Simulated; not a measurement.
**HfO2 under changes of volume**

One of the cells (11.152 Å³/atom); the others are scaled copies at fixed shape and fractional positions:

```
CELL_PARAMETERS angstrom
0.00000 2.55750 2.55750
2.55750 0.00000 2.55750
2.55750 2.55750 0.00000
ATOMIC_POSITIONS crystal
Hf 0.00000 0.00000 0.00000
O 0.75000 0.75000 0.75000
O 0.25000 0.25000 0.25000
```

Measurements of this composition are mostly on another form, of space group No. 14.

| Quantity | Value |
| --- | --- |
| Program | unnamed code |
| Functional | LDA |
| Potentials or basis | built-in PAW |
| Cutoff | 420 eV (not typed: the program's choice for these potentials) |
| k mesh | 9 × 9 × 9 |
| Occupations | fermi-dirac, width 0.05 eV |
| Spin | spin-orbit coupling, no magnetisation |

```csv
volume (Å³/atom),energy over the lowest point (meV/atom),pressure (GPa),gap on the mesh (eV)
10.483,0.00,-1.8,3.78
10.706,6.58,-7.4,3.72
10.929,20.33,-12.3,3.67
11.152,?,?,?
11.375,66.63,-20.7,3.57
11.598,98.03,-24.3,3.52
11.821,134.11,-27.4,3.47
```

Question: What does the run at 11.152 Å³/atom give?

Answer: Energy over the lowest point 40.56 meV/atom; pressure -16.7 GPa; gap on the mesh 3.62 eV.

Worked out: A Birch-Murnaghan fit of order 3 (a polynomial in V^(-2/3)) to the other rows has its minimum at 10.41 Å³/atom, just outside them, with B0 = V·E''(V) = 277 GPa and B' = 3.9. It gives 40.57 meV/atom at 11.152 Å³/atom, against the run's 40.56, and -dE/dV = -16.7 GPa, against -16.7. A straight line through the other rows of the gap, of slope -2.55 eV per unit of ln V, gives 3.62 eV, against the run's 3.62.

Energies are extrapolated to zero smearing.

Caveats: odd divisions of the mesh miss points on the zone boundary, where band edges often lie, so the gap on the mesh can be too wide; the PAW data sets come from PBE, with cores solved anew for the run's functional, which leaves a small shift of forces and pressure.

A mesh can miss the band edges.

Timing: 7 timed runs behind this (LDA single point with spin-orbit coupling; inputs of 3 atoms) needed 3.4 to 5.7 s of wall time each (median 3.6 s), on 2 threads of AMD EPYC 7B13 (Zen 3). Launch command: `dft run input.yaml --threads 2 --pin off --max-ram 5120MiB --backend cpu --events-out ev --progress --plain --runs-dir out`. The hosts were shared, and the program was a development build.
